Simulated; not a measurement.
# SiO2 (Cristobalite): field gradients as cell or settings change

Aim: follow the field gradients at the nuclei of SiO2 (Cristobalite) through further changes. The cell is a COD entry. Planned: ions relaxed at fixed cell; functional r2SCAN at the relaxed positions; z stretched by -3 %, ions relaxed; z stretched by -2 %, ions relaxed.

Program: an electronic-structure code. Level of theory: DFT, PBE, plane-wave PAW, default files, scalar-relativistic, frozen cores, as far as a step names no other. These are calculated values, not measurements.

1 further run of the same task is left out (it didn't finish).

### 1 Starting point

It takes space group P4_12_12 (No. 92, tetragonal). The conventional cell has a = 4.973 Å, b = 4.973 Å, c = 6.926 Å, α = 90.00°, β = 90.00°, γ = 90.00°. Si (site symmetry 2) is surrounded by 4 O at 1.60 to 1.61 Å. Around O (site symmetry 1) lie 2 Si at 1.60 to 1.61 Å.

Coordinates:

```
Si O
1.0
     4.97270    0.00000    0.00000
     0.00000    4.97270    0.00000
     0.00000    0.00000    6.92570
Si O
4 8
Direct
  0.30070 0.30070 0.00000
  0.19930 0.80070 0.25000
  0.69930 0.69930 0.50000
  0.80070 0.19930 0.75000
  0.23900 0.10410 0.17870
  0.39590 0.73900 0.42870
  0.76100 0.89590 0.67870
  0.60410 0.26100 0.92870
  0.73900 0.39590 0.57130
  0.89590 0.76100 0.32130
  0.26100 0.60410 0.07130
  0.10410 0.23900 0.82130
```

The earlier run gave: gap on the mesh 5.79 eV, largest force 0.480 eV/Å, pressure 7.5 GPa.

The printed gradients, by site:

| site | atoms | first shell | V_zz (10²¹ V/m²) | η | C_Q (MHz) |
| --- | --- | --- | --- | --- | --- |
| Si | 1, 2, 3, 4 | 4 O at 1.60–1.61 Å | 0.48 | 0.99 | – |
| O | 5, 6, 7, 8, … | 2 Si at 1.60–1.61 Å, angle 147° | 9.40 | 0.14 | -5.82 (¹⁷O) |

Conventions: |V_zz| ≥ |V_yy| ≥ |V_xx|, η = (V_xx − V_yy)/V_zz, C_Q = eQV_zz/h. Quadrupole moments are those of Pyykkö's year-2017 table. A dash under C_Q marks elements without a common quadrupolar isotope.

### 2 Ions relaxed at fixed cell

Contents of input.yaml:

```yaml
crystal:
  lattice:
    - [4.9727, 0.0, 0.0]
    - [0.0, 4.9727, 0.0]
    - [0.0, 0.0, 6.9257]
  atoms:
    - { symbol: Si, position: [0.3007, 0.3007, 0.0] }
    - { symbol: Si, position: [0.1993, 0.8007, 0.25] }
    - { symbol: Si, position: [0.6993, 0.6993, 0.5] }
    - { symbol: Si, position: [0.8007, 0.1993, 0.75] }
    - { symbol: O, position: [0.239, 0.1041, 0.1787] }
    - { symbol: O, position: [0.3959, 0.739, 0.4287] }
    - { symbol: O, position: [0.761, 0.8959, 0.6787] }
    - { symbol: O, position: [0.6041, 0.261, 0.9287] }
    - { symbol: O, position: [0.739, 0.3959, 0.5713] }
    - { symbol: O, position: [0.8959, 0.761, 0.3213] }
    - { symbol: O, position: [0.261, 0.6041, 0.0713] }
    - { symbol: O, position: [0.1041, 0.239, 0.8213] }
kpoints:
  mp_grid: { grid: [6, 6, 5] }
scf:
  occupations: { method: fermi_dirac, width: 0.02 }
hamiltonian:
  xc: pbe
  pseudopotentials: { kind: paw, frozen_core: stored }
output:
  forces: true
  stress: true
  populations: true
  efg: { quadrupole_moments_barn: { O: -0.02558 } }
relax:
  f_tol: 0.02
  max_steps: 60
```

Launch:

```sh
$ dft run input.yaml --threads 4 --pin off --max-ram 8192MiB --backend cpu --events-out ev --progress --plain --runs-dir out
```

Standard output:

```text
Warning: output.stress: scf.convergence.dr2_threshold = 1e-7 eV (the SCF's general default) is looser than the 1.2e-9 eV advised for a printed stress (1e-10 eV for each atom of the cell: 12). What an SCF threshold leaves in a stress goes as its square root, and in the free energy as the threshold itself, and one threshold admits the most on a small cell: of the crystals measured, under no hybrid functional and no lock of the moments, on runs that ended without the residual-converged pass, on stresses that held no estimate of that error, the worst erred by over 100 MPa in a component at 1e-7 eV an atom and by under 5 at 1e-10. Every solve of this run answers to scf.convergence.dr2_threshold, and the tensor of one is reported: a single SCF on the reported geometry and on this run's grids (its basis.xc_grid and basis.ecutrho_ratio typed), with scf.convergence.dr2_threshold at 1.2e-9 eV or tighter, prints it and tightens no other solve. Else set scf.convergence.dr2_threshold to 1.2e-9 eV or tighter. The threshold is an SCF's pass mark: one that does not reach it within its budget of iterations ends unconverged, or closes short of it on a stop that the run arms, and scf.convergence.dr2_threshold's page says what that costs each kind of run
Warning: RAYON_NUM_THREADS=4 ignored (pool sized by the plan → 4); use --threads N
Engine: dft, x86_64-unknown-linux-gnu
Pseudopotentials: kind: paw
Pseudopotential: Si, paw, valence charge 4, recommended cutoff 420 eV (normal), Si.paw
Pseudopotential: O, paw, valence charge 6, recommended cutoff 420 eV (normal), O.paw
Functional definition: PBE
  parameter kappa = 0.804
  parameter beta = 0.06672455060314922
  exchange = pbe_x(kappa = kappa, mu = beta*pi^2/3)
  correlation = pbe_c(beta = beta)
Crystal: 12 atoms, lattice volume = 171.257 Å³
Basis set: ecut = 420 eV, 3363 PW (Γ), exchange–correlation on 72×72×96 points (8 copies of the dense FFT grid, shifted against one another)
Bands: 44, of which v1, the nominal top of the filled ones, is band 32 counted from 1 (31 counted from 0)
Symmetry: 8 space group operations
Space group: P41212 (ITA 92), of the structure as read, at distance tolerance 5.6e-5 Å
k-points: 30 of 180 (time reversal used)
Non-local potential: Si, projectors of the file, l = 0: 2, l = 1: 2, l = 2: 2
Non-local potential: O, projectors of the file, l = 0: 2, l = 1: 2, l = 2: 1
PAW form: soft (Blöchl's): semilocal exchange-correlation on the pseudo side does not see the compensation charge
PAW one-centre angular grid: Si, 110 points (default); XC on 64 Gauss nodes
PAW one-centre angular grid: O, 110 points (default); XC on 64 Gauss nodes
Initial density: superposition of atomic densities (neutral atoms: chi_scale 0, normalization atom), corrected by the library's trained network
Initial wavefunctions: pseudopotential atomic-orbital guess
Functional: x = pbe(κ = 0.804, μ = 0.2195149727645171), c = pbe(β = 0.06672455060314922)
SCF iter   1: F=—  HF=-7096.194258 eV  |F-HF|=—  |Δ(HF+E_count)|=         —  Δρ=9.90e-4  dr2=4.33e-4  ethr=1.77e-3  ⟨swp⟩=7.4  Hψ=6895  notcnv=0  defer=14
preconditioner: auto → Resta (q_TF=auto, 2.316 Å⁻¹)  ε∞=2.8  [insulator: Δε(μ)=5.789 eV  Ē_g=16.866 eV  σ=0.020 eV  W_gap=1.00  n_scr=36 (ndim 8)  ℏωp=22.7 eV  f_vac=0.229  D(μ)=0.00/eV (n_scr^D=0)  ε∞_Penn≈2.8]
SCF iter   2: F=—  HF=-7096.198186 eV  |F-HF|=—  |Δ(HF+E_count)|=   3.93e-3  Δρ=5.23e-4  dr2=1.29e-4  ethr=6.77e-7  ⟨swp⟩=2.9  Hψ=3097  notcnv=0  defer=155
SCF iter   3: F=—  HF=-7096.199104 eV  |F-HF|=—  |Δ(HF+E_count)|=   9.18e-4  Δρ=1.60e-4  dr2=2.48e-5  ethr=2.02e-7  ⟨swp⟩=2.0  Hψ=2299  notcnv=0  defer=155
iter 4 did not close the SCF: its close was put off for the readings that it lacked (scf_convergence_deferred on its scf_iter line)
SCF iter   4: F=-7096.199128 eV  HF=-7096.199127 eV  |F-HF|=1.51e-6  |Δ(HF+E_count)|=   2.32e-5  Δρ=4.24e-5  dr2=1.39e-6  ethr=3.87e-8  ⟨swp⟩=2.0  Hψ=1915  notcnv=0  defer=155
iter 5 did not close the SCF: its close was put off for the readings that it lacked (scf_convergence_deferred on its scf_iter line)
SCF iter   5: F=-7096.199129 eV  HF=-7096.199128 eV  |F-HF|=4.92e-7  |Δ(HF+E_count)|=   1.24e-6  Δρ=1.89e-5  dr2=3.38e-7  ethr=2.17e-9  ⟨swp⟩=3.0  Hψ=2198  notcnv=0  defer=155
SCF iter   6: F=-7096.199129 eV  HF=-7096.199129 eV  |F-HF|=6.69e-9  |Δ(HF+E_count)|=   5.52e-7  Δρ=1.89e-6  dr2=4.49e-9  ethr=5.28e-10  ⟨swp⟩=1.3  Hψ=3368  notcnv=0
SCF 1 converged in 6 iterations: F = -7096.199129 eV  dr2 = 4.49e-9
relax step   1: F+E_penalty+E_count = -7096.19912868 eV  Δ(F+E_penalty+E_count) = +0.000e0 eV  max|allowed force component| = 3.796e-1 eV/Å  Δτ_max = 0.0000 Å  (6 SCF iters, dr2 threshold 1.00e-5 eV, accepted)
Initial density: handed on by an earlier stage of this run
Initial wavefunctions: those handed on with the density
iter 1 solved again at ethr=2.21e-5 eV; its pass at ethr=3.10e-3 eV (dr2=1.41e-2 eV) is discarded
SCF iter   1: F=—  HF=-7096.257016 eV  |F-HF|=—  |Δ(HF+E_count)|=         —  Δρ=3.57e-3  dr2=1.45e-2  ethr=2.21e-5  ⟨swp⟩=2.7  Hψ=4851  notcnv=0  defer=157
preconditioner: auto → Resta (q_TF=auto, 2.316 Å⁻¹)  ε∞=2.8  [insulator: Δε(μ)=5.743 eV  Ē_g=16.794 eV  σ=0.020 eV  W_gap=1.00  n_scr=36 (ndim 8)  ℏωp=22.7 eV  f_vac=0.224  D(μ)=0.00/eV (n_scr^D=0)  ε∞_Penn≈2.8]
SCF iter   2: F=—  HF=-7096.253236 eV  |F-HF|=—  |Δ(HF+E_count)|=   3.78e-3  Δρ=1.74e-3  dr2=3.48e-3  ethr=2.21e-5  ⟨swp⟩=3.0  Hψ=2233  notcnv=0  defer=157
SCF iter   3: F=—  HF=-7096.252936 eV  |F-HF|=—  |Δ(HF+E_count)|=   3.00e-4  Δρ=4.96e-4  dr2=2.70e-4  ethr=5.43e-6  ⟨swp⟩=2.0  Hψ=1852  notcnv=0  defer=157
SCF iter   4: F=—  HF=-7096.252887 eV  |F-HF|=—  |Δ(HF+E_count)|=   4.92e-5  Δρ=1.16e-4  dr2=1.45e-5  ethr=4.21e-7  ⟨swp⟩=2.0  Hψ=1937  notcnv=0  defer=157
SCF iter   5: F=-7096.252894 eV  HF=-7096.252894 eV  |F-HF|=8.05e-7  |Δ(HF+E_count)|=   6.84e-6  Δρ=1.91e-5  dr2=7.65e-7  ethr=1.41e-8  ⟨swp⟩=4.0  Hψ=4269  notcnv=0
SCF 2 converged in 5 iterations: F = -7096.252894 eV  dr2 = 7.65e-7
relax step   2: F+E_penalty+E_count = -7096.25289448 eV  Δ(F+E_penalty+E_count) = -5.377e-2 eV  max|allowed force component| = 2.734e-1 eV/Å  Δτ_max = 0.0201 Å  (5 SCF iters, dr2 threshold 9.01e-6 eV, accepted)
SCF iter   1: F=—  HF=-7096.361837 eV  |F-HF|=—  |Δ(HF+E_count)|=         —  Δρ=1.17e-2  dr2=1.59e-1  ethr=2.51e-3  ⟨swp⟩=4.4  Hψ=3696  notcnv=0  defer=160
preconditioner: auto → Resta (q_TF=auto, 2.316 Å⁻¹)  ε∞=2.9  [insulator: Δε(μ)=5.529 eV  Ē_g=16.498 eV  σ=0.020 eV  W_gap=1.00  n_scr=36 (ndim 8)  ℏωp=22.7 eV  f_vac=0.211  D(μ)=0.00/eV (n_scr^D=0)  ε∞_Penn≈2.9]
SCF iter   2: F=—  HF=-7096.316704 eV  |F-HF|=—  |Δ(HF+E_count)|=   4.51e-2  Δρ=5.46e-3  dr2=3.72e-2  ethr=2.48e-4  ⟨swp⟩=3.5  Hψ=2442  notcnv=0  defer=168
SCF iter   3: F=—  HF=-7096.307084 eV  |F-HF|=—  |Δ(HF+E_count)|=   9.62e-3  Δρ=1.62e-3  dr2=2.92e-3  ethr=5.81e-5  ⟨swp⟩=3.0  Hψ=2222  notcnv=0  defer=168
SCF iter   4: F=—  HF=-7096.306461 eV  |F-HF|=—  |Δ(HF+E_count)|=   6.22e-4  Δρ=4.22e-4  dr2=2.03e-4  ethr=4.57e-6  ⟨swp⟩=2.0  Hψ=2035  notcnv=0  defer=168
SCF iter   5: F=—  HF=-7096.306528 eV  |F-HF|=—  |Δ(HF+E_count)|=   6.62e-5  Δρ=5.74e-5  dr2=7.34e-6  ethr=3.18e-7  ⟨swp⟩=2.1  Hψ=2147  notcnv=0  defer=168
SCF iter   6: F=-7096.306536 eV  HF=-7096.306535 eV  |F-HF|=4.53e-7  |Δ(HF+E_count)|=   7.78e-6  Δρ=1.20e-5  dr2=2.93e-7  ethr=7.30e-9  ⟨swp⟩=4.0  Hψ=4070  notcnv=0
SCF 3 converged in 6 iterations: F = -7096.306536 eV  dr2 = 2.93e-7
relax step   3: F+E_penalty+E_count = -7096.30653575 eV  Δ(F+E_penalty+E_count) = -5.364e-2 eV  max|allowed force component| = 4.711e-1 eV/Å  Δτ_max = 0.0685 Å  (6 SCF iters, dr2 threshold 4.67e-6 eV, accepted)
SCF iter   1: F=—  HF=-7096.338404 eV  |F-HF|=—  |Δ(HF+E_count)|=         —  Δρ=3.03e-3  dr2=7.86e-3  ethr=1.86e-4  ⟨swp⟩=4.9  Hψ=3481  notcnv=0  defer=160
preconditioner: auto → Resta (q_TF=auto, 2.316 Å⁻¹)  ε∞=2.9  [insulator: Δε(μ)=5.630 eV  Ē_g=16.583 eV  σ=0.020 eV  W_gap=1.00  n_scr=36 (ndim 8)  ℏωp=22.7 eV  f_vac=0.209  D(μ)=0.00/eV (n_scr^D=0)  ε∞_Penn≈2.9]
SCF iter   2: F=—  HF=-7096.336974 eV  |F-HF|=—  |Δ(HF+E_count)|=   1.43e-3  Δρ=1.44e-3  dr2=1.79e-3  ethr=1.23e-5  ⟨swp⟩=3.0  Hψ=2424  notcnv=0  defer=160
SCF iter   3: F=—  HF=-7096.336850 eV  |F-HF|=—  |Δ(HF+E_count)|=   1.24e-4  Δρ=3.23e-4  dr2=1.21e-4  ethr=2.80e-6  ⟨swp⟩=2.2  Hψ=1972  notcnv=0  defer=160
SCF iter   4: F=—  HF=-7096.336847 eV  |F-HF|=—  |Δ(HF+E_count)|=   3.76e-6  Δρ=1.02e-4  dr2=1.58e-5  ethr=1.56e-7  ⟨swp⟩=3.0  Hψ=4560  notcnv=0
SCF iter   5: F=-7096.336856 eV  HF=-7096.336855 eV  |F-HF|=8.49e-7  |Δ(HF+E_count)|=   8.61e-6  Δρ=2.29e-5  dr2=1.08e-6  ethr=2.46e-8  ⟨swp⟩=3.5  Hψ=3383  notcnv=0
SCF 4 converged in 5 iterations: F = -7096.336856 eV  dr2 = 1.08e-6
relax step   4: F+E_penalty+E_count = -7096.33685600 eV  Δ(F+E_penalty+E_count) = -3.032e-2 eV  max|allowed force component| = 1.795e-2 eV/Å  Δτ_max = 0.0250 Å  (5 SCF iters, dr2 threshold 1.00e-4 eV, accepted)
iter 1 solved again at ethr=1.68e-9 eV; its pass at ethr=3.10e-3 eV (dr2=1.08e-6 eV) is discarded
SCF iter   1: F=—  HF=-7096.336717 eV  |F-HF|=—  |Δ(HF+E_count)|=         —  Δρ=2.35e-5  dr2=1.08e-6  ethr=1.68e-9  ⟨swp⟩=1.0  Hψ=3360  notcnv=0  defer=160
preconditioner: auto → Resta (q_TF=auto, 2.316 Å⁻¹)  ε∞=2.9  [insulator: Δε(μ)=5.622 eV  Ē_g=16.578 eV  σ=0.020 eV  W_gap=1.00  n_scr=36 (ndim 8)  ℏωp=22.7 eV  f_vac=0.209  D(μ)=0.00/eV (n_scr^D=0)  ε∞_Penn≈2.9]
SCF iter   2: F=—  HF=-7096.336856 eV  |F-HF|=—  |Δ(HF+E_count)|=   1.38e-4  Δρ=1.32e-5  dr2=4.55e-7  ethr=1.68e-9  ⟨swp⟩=3.1  Hψ=2106  notcnv=0  defer=160
SCF iter   3: F=-7096.336856 eV  HF=-7096.336856 eV  |F-HF|=1.15e-8  |Δ(HF+E_count)|=   4.86e-7  Δρ=4.12e-6  dr2=2.19e-8  ethr=1.56e-10  ⟨swp⟩=2.8  Hψ=5057  notcnv=0
SCF 5 converged in 3 iterations: F = -7096.336856 eV  dr2 = 2.19e-8
relax step   5: F+E_penalty+E_count = -7096.33685616 eV  Δ(F+E_penalty+E_count) = -1.602e-7 eV  max|allowed force component| = 1.835e-2 eV/Å  Δτ_max = 0.0000 Å  (3 SCF iters, accepted)
NSCF: frozen V_eff on 30 k-points
the band table was solved once a step of the walk had ended and its energy, with any forces and stress, was formed, with the checks that follow a solve (7647 applications of the Hamiltonian). They found nothing against the state; the energy, forces and stress were not computed again (output.eigenvalues in the input reference)
SCF converged after 3 iterations
Free energy (F): -7096.336856 eV
Harris-Foulkes:  -7096.336856 eV  (|F-HF|=1.15e-8)
Internal energy: -7096.336856 eV  (E = F + TS)
E sigma→0 (E₀):  -7096.336856 eV
Fermi energy:    4.238914 eV
--- Per-component energies (eV) ---
  E_band       = -347.122039
  E_kinetic    = 1606.669219
  E_local      = -4403.178908  (includes V_loc(G=0)·N_el)
  E_nonlocal   = 479.838039
  E_hartree    = 1611.248848
  E_xc         = -816.238227
  E_vxc        = -947.276249  (∫ρ·V_xc dr)
  E_paw        = -3324.360155  (= ΣΔE_a)
  E_vpaw       = -305.697916  (= ΣTr[D̂ρ^β])
  E_aug_tail   = 0.020716  (compensation charges beyond the density's cutoff)
  E_ewald      = -2250.336387
  E_smearing   = -0.000000  (= −TS)
  E_closure    = 0.000000  (closes the sum)
  Σ components = -7096.336856   (vs F -7096.336856, Δ=0.00e0)
--- Forces (eV/Å), atoms counted from 1 ---
  atom   1  Si    -0.01834853    -0.01834853     0.00000000
  atom   2  Si     0.01834853    -0.01834853     0.00000000
  atom   3  Si     0.01834853     0.01834853    -0.00000000
  atom   4  Si    -0.01834853     0.01834853    -0.00000000
  atom   5  O      0.01100029     0.01381630    -0.00326668
  atom   6  O     -0.01381630     0.01100029    -0.00326668
  atom   7  O     -0.01100029    -0.01381630    -0.00326668
  atom   8  O      0.01381630    -0.01100029    -0.00326668
  atom   9  O      0.01100029    -0.01381630     0.00326668
  atom  10  O     -0.01381630    -0.01100029     0.00326668
  atom  11  O     -0.01100029     0.01381630     0.00326668
  atom  12  O      0.01381630     0.01100029     0.00326668
  max |Σ_I F_I| component: 3.47e-18 eV/Å
--- Stress (GPa, compression-positive) ---
        1.369414       0.000000       0.000000
        0.000000       1.369414       0.000000
        0.000000       0.000000       0.965834
  P = ⅓ Tr σ = 1.2349 GPa (12.349 kbar)
--- PAW observables at the nuclei: V_zz in 10²¹ V/m², potentials from the cell's mean, atoms counted from 1 ---
  atom   1  Si V_zz =    -0.366631   η = 0.9084   by run symmetry: allowed
            electrostatic potential = -1353.561512 V   contact ρ = none
  atom   2  Si V_zz =    -0.366631   η = 0.9084   by run symmetry: allowed
            electrostatic potential = -1353.561512 V   contact ρ = none
  atom   3  Si V_zz =    -0.366631   η = 0.9084   by run symmetry: allowed
            electrostatic potential = -1353.561512 V   contact ρ = none
  atom   4  Si V_zz =    -0.366631   η = 0.9084   by run symmetry: allowed
            electrostatic potential = -1353.561512 V   contact ρ = none
  atom   5  O  V_zz =    +9.751051   η = 0.1939   by run symmetry: allowed   C_q = -6.0312 MHz
            electrostatic potential = -618.014584 V   contact ρ = none
  atom   6  O  V_zz =    +9.751051   η = 0.1939   by run symmetry: allowed   C_q = -6.0312 MHz
            electrostatic potential = -618.014584 V   contact ρ = none
  atom   7  O  V_zz =    +9.751051   η = 0.1939   by run symmetry: allowed   C_q = -6.0312 MHz
            electrostatic potential = -618.014584 V   contact ρ = none
  atom   8  O  V_zz =    +9.751051   η = 0.1939   by run symmetry: allowed   C_q = -6.0312 MHz
            electrostatic potential = -618.014584 V   contact ρ = none
  atom   9  O  V_zz =    +9.751051   η = 0.1939   by run symmetry: allowed   C_q = -6.0312 MHz
            electrostatic potential = -618.014584 V   contact ρ = none
  atom  10  O  V_zz =    +9.751051   η = 0.1939   by run symmetry: allowed   C_q = -6.0312 MHz
            electrostatic potential = -618.014584 V   contact ρ = none
  atom  11  O  V_zz =    +9.751051   η = 0.1939   by run symmetry: allowed   C_q = -6.0312 MHz
            electrostatic potential = -618.014584 V   contact ρ = none
  atom  12  O  V_zz =    +9.751051   η = 0.1939   by run symmetry: allowed   C_q = -6.0312 MHz
            electrostatic potential = -618.014584 V   contact ρ = none
--- Band table (eV; the first three rows and the last of 30) ---
  k-point 0: bands = ["-17.9118", "-17.0230", "-17.0230", "-15.8969", "-15.8321", "-15.8274", "-15.8216", "-15.8216", "-7.8908", "-5.8288", "-5.8288", "-4.2675", "-4.1268", "-4.1268", "-3.6482", "-3.4825", "-1.5187", "-1.4809", "-1.4809", "-0.8964", "-0.7295", "-0.4742", "-0.2731", "-0.2285", "-0.2285", "0.1033", "0.1878", "0.1878", "0.7467", "1.0755", "1.0755", "1.4259", "7.0482", "10.1965", "10.1965", "10.6186", "10.6186", "10.9814", "11.5061", "12.2942", "12.5192", "12.5192", "12.7458", "13.0482"]
  k-point 1: bands = ["-17.8715", "-17.3148", "-16.7104", "-15.9618", "-15.8307", "-15.8271", "-15.8229", "-15.8218", "-7.7803", "-6.4279", "-5.2682", "-4.3240", "-4.1231", "-4.0450", "-3.7183", "-3.5462", "-1.4730", "-1.4581", "-1.4051", "-0.8659", "-0.6916", "-0.4629", "-0.3894", "-0.2918", "-0.2502", "-0.0942", "0.2010", "0.5158", "0.7703", "0.9266", "1.0809", "1.3568", "7.2810", "9.6852", "10.2786", "10.5881", "11.0093", "11.1080", "11.3466", "12.2995", "12.3335", "12.5517", "12.6457", "12.8499"]
  k-point 2: bands = ["-17.7531", "-17.5637", "-16.4051", "-16.1425", "-15.8274", "-15.8262", "-15.8247", "-15.8240", "-7.4668", "-6.9959", "-4.8118", "-4.4989", "-4.0317", "-3.8943", "-3.8765", "-3.7070", "-1.4072", "-1.4057", "-1.2018", "-0.9380", "-0.6177", "-0.4577", "-0.4299", "-0.4143", "-0.3272", "-0.2857", "0.4075", "0.6724", "0.8188", "0.8369", "1.0126", "1.1685", "7.9090", "8.7744", "10.5327", "10.9127", "11.0024", "11.1570", "11.5390", "11.9162", "12.0489", "12.2719", "12.8322", "12.8970"]
  k-point 29: bands = ["-16.9819", "-16.9819", "-16.9749", "-16.9749", "-15.9103", "-15.9103", "-15.9049", "-15.9049", "-5.8925", "-5.8925", "-5.8525", "-5.8525", "-3.5255", "-3.5255", "-3.4759", "-3.4759", "-1.5037", "-1.5037", "-1.4612", "-1.4612", "-0.8064", "-0.8064", "-0.7563", "-0.7563", "0.1161", "0.1161", "0.1426", "0.1426", "0.8435", "0.8435", "0.8704", "0.8704", "10.4422", "10.4422", "10.4947", "10.4947", "11.1836", "11.1836", "11.2722", "11.2722", "11.6239", "11.6239", "11.7845", "11.7845"]
--- Relaxed structure (5 steps of the walk, 5 accepted, 0 SCFs on fresh bases) ---
  F+E_penalty+E_count = -7096.33685616 eV   max|allowed force component| = 1.835e-2 eV/Å
  atoms:
    - { symbol: Si, position: [0.30548990067743104, 0.30548990067743104, -1.8785719955854357e-19] }
    - { symbol: Si, position: [0.19451009932256902, 0.8054899006774309, 0.25] }
    - { symbol: Si, position: [0.694510099322569, 0.694510099322569, 0.5] }
    - { symbol: Si, position: [0.8054899006774309, 0.19451009932256902, 0.75] }
    - { symbol: O, position: [0.23645033071154087, 0.11665062039820824, 0.18516079261367818] }
    - { symbol: O, position: [0.38334937960179166, 0.7364503307115409, 0.4351607926136782] }
    - { symbol: O, position: [0.7635496692884591, 0.8833493796017917, 0.685160792613678] }
    - { symbol: O, position: [0.6166506203982083, 0.26354966928845913, 0.9351607926136781] }
    - { symbol: O, position: [0.7364503307115409, 0.38334937960179166, 0.5648392073863219] }
    - { symbol: O, position: [0.8833493796017917, 0.7635496692884591, 0.3148392073863218] }
    - { symbol: O, position: [0.26354966928845913, 0.6166506203982083, 0.06483920738632183] }
    - { symbol: O, position: [0.11665062039820824, 0.23645033071154087, 0.8148392073863219] }
--- Löwdin populations: 12 sites ---
  site symbol       q [e]
     0     Si      2.2001
     1     Si      2.2001
     2     Si      2.2001
     3     Si      2.2001
     4      O      6.7904
     5      O      6.7904
     6      O      6.7904
     7      O      6.7904
     8      O      6.7904
     9      O      6.7904
    10      O      6.7904
    11      O      6.7904
  spilling = 0.013695 (of n_electrons = 64.000000)
```

Wall time 10 s (4 threads of Intel Xeon 6975P-C (Granite Rapids), shared host); peak memory 0.67 GiB.

Relaxation path:

| step | energy change (eV) | largest force component (eV/Å) |
| --- | --- | --- |
| 1 | 0.0000 | 0.380 |
| 2 | -0.0538 | 0.273 |
| 3 | -0.1074 | 0.471 |
| 4 | -0.1377 | 0.018 |
| 5 | -0.1377 | 0.018 |

Atom 8 and its like (O) moved farthest, 0.078 Å; the mean move was 0.063 Å.

At the end: gap on the mesh 5.62 eV, largest force 0.026 eV/Å, pressure 1.2 GPa.

What changed since step 1 (V_zz in 10²¹ V/m²):

| site | atoms | V_zz, step 1 | V_zz, step 2 | η, step 1 | η, step 2 |
| --- | --- | --- | --- | --- | --- |
| Si | 1, 2, 3, … | 0.48 | -0.37 | 0.99 | 0.91 |
| O | 5, 6, 7, … | 9.40 | 9.75 | 0.14 | 0.19 |

Like atoms gathered into sites:

| site | atoms | first shell | V_zz (10²¹ V/m²) | η | C_Q (MHz) |
| --- | --- | --- | --- | --- | --- |
| Si | 1, 2, 3, 4 | 4 O at 1.62–1.63 Å | -0.37 | 0.91 | – |
| O | 5, 6, 7, 8, … | 2 Si at 1.62–1.63 Å, angle 143° | 9.75 | 0.19 | -6.03 (¹⁷O) |

Direction of the V_zz axis (Cartesian unit vector):

| site | atom | x | y | z |
| --- | --- | --- | --- | --- |
| O | 5 | 0.18 | 0.80 | -0.57 |

The sizes of the gradients above 0.15 moved by 24 % at Si (0.48 to -0.37), with a change of sign at Si (η is near 1 before and after, so this only swaps two nearly equal components). With rigid cores the core electrons don't respond to the crystal's field.

(Continued in part 2 of 4.)
